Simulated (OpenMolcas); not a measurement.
# Au⁵⁺ among point charges: CASSCF and CASPT2 levels and susceptibility, part 2 of 2

Aim: the splitting of the states of Au⁵⁺ in the field of 3 point charges, its lowest levels with spin-orbit coupling and its magnetic susceptibility.

OpenMolcas 26.06; ANO-RCC-VDZP, DKH2, active space 6 electrons in 5 orbitals (5d), orbitals: per spin and parity. Surroundings: 3 point charges of -2 e arranged as a planar triangle (D3h), 2.14 Å from the ion. Earlier steps stand in the parts before.

**6. RASSI: spin-orbit coupling between the states**

Contents of a.inp:

```
&RASSI
NrOfJobIphs=3 5 45 50
1 2 3 4 5
1 2 3 4 5 6 7 8 9 10 11 12 13 14 15 16 17 18 19 20 21 22 23 24 25 26 27
28 29 30 31 32 33 34 35 36 37 38 39 40 41 42 43 44 45
1 2 3 4 5 6 7 8 9 10 11 12 13 14 15 16 17 18 19 20 21 22 23 24 25 26 27
28 29 30 31 32 33 34 35 36 37 38 39 40 41 42 43 44 45 46 47 48 49 50
IphNames
JOB001
JOB002
JOB003
EJob
SpinOrbit
DIPRint=1.0
SOCoupling=1000.0
Subsets=2
Property=9
'ANGMOM' 1 'ANGMOM' 2 'ANGMOM' 3 'MLTPL  1' 1 'MLTPL  1' 2 'MLTPL  1' 3
'AMFI' 1 'AMFI' 2 'AMFI' 3
SOProperty=3
'ANGMOM' 1 'ANGMOM' 2 'ANGMOM' 3
```

Log:

```text
SPIN-FREE ENERGIES:
  (Shifted by EMIN (a.u.) =     -18995.1091819721)

 SF State       Relative EMIN(au)   Rel lowest level(eV)    D:o, cm**(-1)      L_eff

     1             0.0000000000        0.0000000000              0.0000         2.0
     2             0.0091542807        0.2491006691           2009.1324         2.0
     3             0.0091542826        0.2491007204           2009.1328         2.0
     4             0.0496413412        1.3508097102          10895.0151         2.0
     5             0.0496413463        1.3508098486          10895.0162         2.0
     6             0.0976990112        2.6585255292          21442.4545         4.6
     7             0.0977209117        2.6591214725          21447.2611         4.6
     8             0.0987249869        2.6864437500          21667.6301         4.2
     9             0.0987249910        2.6864438621          21667.6310         4.2
    10             0.1016090522        2.7649231668          22300.6093         4.8
    11             0.1016090522        2.7649231668          22300.6093         4.8
    12             0.1026370197        2.7928955867          22526.2221         5.0
    13             0.1026370197        2.7928955867          22526.2221         5.0
    14             0.1081797057        2.9437197557          23742.7010         3.7
    15             0.1081797063        2.9437197724          23742.7012         3.7
    16             0.1129152062        3.0725792876          24782.0232         3.9
    17             0.1130579414        3.0764633111          24813.3500         4.0
    18             0.1130579420        3.0764633293          24813.3502         4.0
    19             0.1147185427        3.1216505751          25177.8099         3.7
    20             0.1147185427        3.1216505751          25177.8099         3.7
    21             0.1226646687        3.3378756790          26921.7829         2.0
    22             0.1226646687        3.3378756790          26921.7829         2.0
    23             0.1227773801        3.3409427109          26946.5202         3.3
    24             0.1263009778        3.4368246893          27719.8605         3.7
    25             0.1285156376        3.4970886522          28205.9222         3.1
    26             0.1286126713        3.4997290751          28227.2186         3.1
    27             0.1416418505        3.8542711028          31086.7929         2.7
    51             0.1417834138        3.8581232351          31117.8625         6.0
    52             0.1417835601        3.8581272178          31117.8946         6.0
    28             0.1493355346        4.0636269119          32775.3614         3.6
    29             0.1493355354        4.0636269343          32775.3616         3.6
    53             0.1506034698        4.0981291863          33053.6410         4.4
    54             0.1507099437        4.1010264888          33077.0093         6.0
    55             0.1507099437        4.1010264888          33077.0093         6.0
    56             0.1529497584        4.1619749531          33568.5919         4.5
    57             0.1529497590        4.1619749680          33568.5920         4.5
    58             0.1561969529        4.2503356152          34281.2687         4.7
    59             0.1561969535        4.2503356314          34281.2688         4.7
    30             0.1566731060        4.2632924018          34385.7722         4.3
    31             0.1566783202        4.2634342871          34386.9166         4.3
Eigenvalues of complex Hamiltonian:
   -----------------------------------
  (Shifted by EMIN (a.u.) =     -18995.1091819721)

 SO State       Relative EMIN(au)   Rel lowest level(eV)    D:o, cm**(-1)     J-value

     1            -0.0578448160        0.0000000000              0.0000         3.9
     2            -0.0561050233        0.0473421715            381.8404         3.8
     3            -0.0561050222        0.0473422017            381.8406         3.8
     4            -0.0507114939        0.1941075827           1565.5832         3.4
     5            -0.0507114935        0.1941075956           1565.5833         3.4
     6            -0.0401682830        0.4810029682           3879.5506         2.7
     7            -0.0401673894        0.4810272845           3879.7467         2.7
     8            -0.0184696693        1.0714523273           8641.8458         1.5
     9            -0.0184696689        1.0714523360           8641.8459         1.5
    10            -0.0154644472        1.1532285852           9301.4158         1.6
    11            -0.0154644472        1.1532285850           9301.4158         1.6
    12            -0.0088347621        1.3336315082          10756.4635         2.4
    13            -0.0088347619        1.3336315121          10756.4636         2.4
    14            -0.0063706662        1.4006829734          11297.2701         1.8
    15            -0.0036598435        1.4744482173          11892.2269         2.8
    16             0.0007488604        1.5944151606          12859.8255         1.8
    17             0.0007488606        1.5944151670          12859.8256         1.8
    18             0.0174412990        2.0486395560          16523.3924         1.6
    19             0.0174477399        2.0488148200          16524.8060         1.6
    20             0.0190037062        2.0911548213          16866.3011         2.2
    21             0.0190037103        2.0911549312          16866.3020         2.2
    22             0.0304328950        2.4021588916          19374.7181         2.0
    23             0.0304328956        2.4021589080          19374.7182         2.0
    24             0.0335113563        2.4859280922          20050.3623         2.7
    25             0.0392539211        2.6421912397          21310.7095         3.6
    26             0.0392539220        2.6421912649          21310.7097         3.6
    27             0.0412918443        2.6976459559          21757.9820         3.6
    28             0.0412918468        2.6976460229          21757.9825         3.6
    29             0.0423873565        2.7274563606          21998.4191         2.8
    30             0.0494066917        2.9184622035          23538.9851         1.5
    31             0.0513977049        2.9726404315          23975.9620         3.5
    32             0.0514146355        2.9731011374          23979.6779         3.5
    33             0.0588685991        3.1759338189          25615.6338         3.0
    34             0.0588685991        3.1759338193          25615.6338         3.0
    35             0.0656704860        3.3610225920          27108.4754         4.3
    36             0.0659536389        3.3687275731          27170.6203         3.2
    37             0.0659536389        3.3687275732          27170.6203         3.2
    38             0.0677531049        3.4176935383          27565.5574         2.0
    39             0.0677532099        3.4176963952          27565.5804         2.0
    40             0.0689573603        3.4504629972          27829.8609         4.7
    41             0.0689573612        3.4504630210          27829.8611         4.7
Weights of the five most important spin-orbit-free states for each spin-orbit state.

 SO State  Total energy (au)           Spin-free states, spin, and weights
 -------------------------------------------------------------------------------------------------------
    1        -0.057845       1 2.0  0.4900    2 2.0  0.1319    3 2.0  0.1319   16 1.0  0.0752   15 1.0  0.0401
    2        -0.056105       1 2.0  0.4218    2 2.0  0.3107   18 1.0  0.0580   15 1.0  0.0367   16 1.0  0.0306
    3        -0.056105       1 2.0  0.4218    3 2.0  0.3107   17 1.0  0.0580   14 1.0  0.0367   16 1.0  0.0306
    4        -0.050711       2 2.0  0.2479    3 2.0  0.2479    1 2.0  0.2349   19 1.0  0.0531    5 2.0  0.0401
    5        -0.050711       3 2.0  0.2479    2 2.0  0.2479    1 2.0  0.2349   20 1.0  0.0531    4 2.0  0.0401
    6        -0.040168       2 2.0  0.3294    3 2.0  0.3294    4 2.0  0.0656    5 2.0  0.0656   20 1.0  0.0460
    7        -0.040167       2 2.0  0.3294    3 2.0  0.3294    4 2.0  0.0656    5 2.0  0.0656   20 1.0  0.0459
    8        -0.018470       1 2.0  0.4993   21 1.0  0.1118   22 1.0  0.1118    2 2.0  0.0705    3 2.0  0.0705
    9        -0.018470       1 2.0  0.4993   22 1.0  0.1118   21 1.0  0.1118    2 2.0  0.0705    3 2.0  0.0705
   10        -0.015464       4 2.0  0.3654    5 2.0  0.3654   25 1.0  0.0869   26 1.0  0.0867   74 0.0  0.0255
   11        -0.015464       4 2.0  0.3654    5 2.0  0.3654   25 1.0  0.0869   26 1.0  0.0867   73 0.0  0.0255
   12        -0.008835       2 2.0  0.4250    3 2.0  0.2510    1 2.0  0.0680   21 1.0  0.0590   27 1.0  0.0533
```

These steps: 22 s of run time, 1 thread of Arm Neoverse V2, shared host.

States without spin-orbit coupling:

| state | degeneracy | E (cm-1) | free-ion L (%) |
| --- | --- | --- | --- |
| 5A1 | 1 | 0 | D (100) |
| 5E | 2 | 2009 | D (100) |
| 5E | 2 | 10895 | D (100) |
| 3A1 | 1 | 21442 | H (62) |
| 3A2 | 1 | 21447 | H (63) |
| 3E | 2 | 21668 | G (41) |
| 3E | 2 | 22301 | H (79) |
| 3E | 2 | 22526 | H (100) |
| 3E | 2 | 23743 | G (39) |
| 3A2 | 1 | 24782 | F (49) |
| 3E | 2 | 24813 | H (48) |
| 3E | 2 | 25178 | F (55) |
| 3E | 2 | 26922 | P (76) |
| 3A2 | 1 | 26947 | P (46) |
| 3A1 | 1 | 27720 | G (82) |
| 3A2 | 1 | 28206 | F (94) |
| 3A1 | 1 | 28227 | F (94) |
| 3A2 | 1 | 31087 | P (48) |
| singlet | 2 | 31118 | I (100) |
| 3E | 2 | 32775 | F (35) |
| 1A1 | 1 | 33054 | G (75) |
| 1E | 2 | 33077 | I (100) |
| 1E | 2 | 33569 | G (70) |
| 1E | 2 | 34281 | G (46) |

With spin-orbit coupling:

```tsv
E (cm-1)	Degeneracy	Label	2S+1	g
0.0	1	A1	5	
381.8	2	E	5	0.00 0.00 3.07
1566	2	E	5	0.00 0.00 6.14
3880	1	A1	5	
3880	1	A2	5	
8642	2	E	5	0.00 0.00 6.79
9301	2	E	5	0.00 0.00 11.33
10756	2	E	5	0.00 0.00 4.32
11297	1	A1	5	
11892	1	A2	5	
12860	2	E	5	0.00 0.00 3.16
16523	1	A1	5	
16525	1	A2	5	
16866	2	E	5	0.00 0.00 4.52
19375	2	E	5	0.00 0.00 1.55
20050	1	A1	3	
21311	2	E	3	0.00 0.00 1.30
21758	2	E	3	0.00 0.00 3.48
21998	1	A1	3	
23539	1	A2	5	
23976	1	A2	3	
23980	1	A1	3	
25616	2	E	3	0.00 0.00 7.98
27108	1	A2	3
```

The table of states holds 24 of 65 computed; the rest, higher up, is left out. Labels of spin-orbit levels are those of the rotation subgroup (D3 for D3h). Principal g values are given for doublets only; a zero marks a field direction without first-order Zeeman splitting.

Powder χT (cm³ K/mol): 0.04 at 2 K, 0.09 at 5 K, 0.18 at 10 K, 0.37 at 20 K, 0.91 at 50 K, 1.81 at 100 K, 2.57 at 150 K, 3.12 at 200 K, 3.49 at 250 K, 3.75 at 300 K.

**7. CASPT2: IPEA 0.25, imaginary shift 0.1 (closed shells correlated: 4f 5s 5p)**

Contents of a.inp:

```
>>> COPY JOB001 $Project.JobIph
&CASPT2
Multistate=5 1 2 3 4 5
NoMult
Frozen=23
IPEA=0.25
Imaginary=0.1
MaxIter=60
WThr=0.0 0.3 0.05
PrWF=0.5
NoMix
>>> COPY JOB002 $Project.JobIph
&CASPT2
Multistate=45 1 2 3 4 5 6 7 8 9 10 11 12 13 14 15 16 17 18 19 20 21 22
23 24 25 26 27 28 29 30 31 32 33 34 35 36 37 38 39 40 41 42 43 44 45
NoMult
Frozen=23
IPEA=0.25
Imaginary=0.1
MaxIter=60
WThr=0.0 0.3 0.05
PrWF=0.5
NoMix
>>> COPY JOB003 $Project.JobIph
&CASPT2
Multistate=50 1 2 3 4 5 6 7 8 9 10 11 12 13 14 15 16 17 18 19 20 21 22
23 24 25 26 27 28 29 30 31 32 33 34 35 36 37 38 39 40 41 42 43 44 45 46
47 48 49 50
NoMult
Frozen=23
IPEA=0.25
Imaginary=0.1
MaxIter=60
WThr=0.0 0.3 0.05
PrWF=0.5
NoMix
```

Log (excerpt; [...] marks lines left out):

```text
[...]
      Active orbitals                            5
[...]
      E2 (Variational):          -0.2124249389
      Total energy:          -18995.3216069110
[...]
::    CASPT2 Root  1     Total energy: -18995.32160691
::    CASPT2 Root  2     Total energy: -18995.31218012
[...]
::    CASPT2 Root 27     Total energy: -18995.12958041
::    CASPT2 Root 28     Total energy: -18995.13337867
::    CASPT2 Root 29     Total energy: -18995.13337926
::    CASPT2 Root 30     Total energy: -18995.10414489
```

This run: 18 s of run time, 1 thread of Arm Neoverse V2, shared host.

SS-CASPT2: lowest energy less the reference's lowest, -0.2124 hartree; reference weights 0.955 to 0.964.

States without spin-orbit coupling:

| state | degeneracy | E (cm-1) | free-ion L (%) |
| --- | --- | --- | --- |
| 5A1 | 1 | 0 | D (100) |
| 5E | 2 | 2069 | D (100) |
| 5E | 2 | 11106 | D (100) |
| 3A1 | 1 | 20482 | H (62) |
| 3A2 | 1 | 20487 | H (63) |
| 3E | 2 | 20768 | G (41) |
| 3E | 2 | 21542 | H (79) |
| 3E | 2 | 21924 | H (100) |
| 3E | 2 | 22099 | G (39) |
| 3A2 | 1 | 23361 | F (49) |
| 3E | 2 | 23529 | H (48) |
| 3E | 2 | 23605 | F (55) |
| 3E | 2 | 24536 | P (76) |
| 3A2 | 1 | 24887 | P (46) |
| 3A2 | 1 | 26224 | F (94) |
| 3A1 | 1 | 26224 | G (82) |
| 3A1 | 1 | 26240 | F (94) |
| 3A2 | 1 | 28880 | P (48) |
| singlet | 2 | 30018 | I (100) |
| 1A1 | 1 | 30914 | G (75) |
| 3E | 2 | 31499 | F (35) |
| 1E | 2 | 31548 | G (70) |
| 1E | 2 | 32100 | I (100) |
| 1E | 2 | 32278 | G (46) |

With spin-orbit coupling:

```tsv
E (cm-1)	Degeneracy	Label	2S+1	g
0	1	A1	5	
430	2	E	5	0.00 0.00 3.05
1660	2	E	5	0.00 0.00 6.07
4010	2		5	0.00 0.00 9.13
8200	2	E	5	0.00 0.00 6.69
9280	2	E	5	0.00 0.00 11.23
10610	2	E	5	0.00 0.00 4.38
10840	1	A1	5	
12170	1	A2	5	
12810	2	E	5	0.00 0.00 2.92
16670	1	A1	5	
16670	1	A2	5	
16750	2	E	5	0.00 0.00 4.63
19240	2	E	5	0.00 0.00 1.79
19290	1	A1	3	
20600	2	E	3	0.00 0.00 1.39
21120	2	E	3	0.00 0.00 3.55
21240	1	A1	3	
23510	1	A2	3	
23510	1	A1	3	
23520	1	A2	5	
25240	2	E	3	0.00 0.00 8.05
25980	1	A2	3	
26810	2	E	3	0.00 0.00 2.35
```

Powder χT (cm³ K/mol): 0.03 at 2 K, 0.08 at 5 K, 0.16 at 10 K, 0.32 at 20 K, 0.80 at 50 K, 1.59 at 100 K, 2.30 at 150 K, 2.86 at 200 K, 3.26 at 250 K, 3.54 at 300 K.

**8. The methods side by side**

A. CASSCF
B. SS-CASPT2, IPEA 0.25, imaginary shift 0.1 (closed shells correlated: 4f 5s 5p)

| method | ground state | first state of that spin (cm-1) | first gap with spin-orbit (cm-1) | χT at 300 K |
| --- | --- | --- | --- | --- |
| A | 5A1 | 5E 2009 | 381.8 | 3.75 |
| B | 5A1 | 5E 2069 | 431.0 | 3.54 |

**9. Outcome**

What follows sums up all 2 parts.

```
                                            quantity                                                                           value
                                              method  SS-CASPT2, IPEA 0.25, imaginary shift 0.1 (closed shells correlated: 4f 5s 5p)
                              spin-free ground state                                                 5A1, 1-fold in its orbital part
first state of the same spin within the active space                                                                 5E at 2070 cm⁻¹
                                        lowest level                                                                       1-fold A1
                                          next level                                                                      431.0 cm⁻¹
                                         χT at 300 K                                                                  3.54 cm³ K/mol
                           effective moment at 300 K                                                                         5.32 μB
```

Cost by method:

| method | time of its own steps | time with the reference |
| --- | --- | --- |
| A. CASSCF | 22 s | 22 s |
| B. SS-CASPT2, IPEA 0.25, imaginary shift 0.1, +4f 5s 5p | 18 s | 40 s |

Times are of one thread on a shared host.

**Reading.** The spin-free ground state (5A1) comes to 100 % from free-ion D terms and keeps the highest spin of the shell. χT at 300 K is 3.54, against 3.01 cm³ K/mol for the spin alone, so orbital moment adds to it. An active space of the d shell alone favours high spin; real ions in strong fields can be low spin. CASPT2 does not keep the components of a term degenerate, and the means are used. The field of point charges can differ much from that of real complexes. With metal d orbitals alone active, the gaps between spin states are rough; where two lie within a few thousand cm-1, their order is open. Point charges carry no covalency, so the field is a model and not that of real ligands.
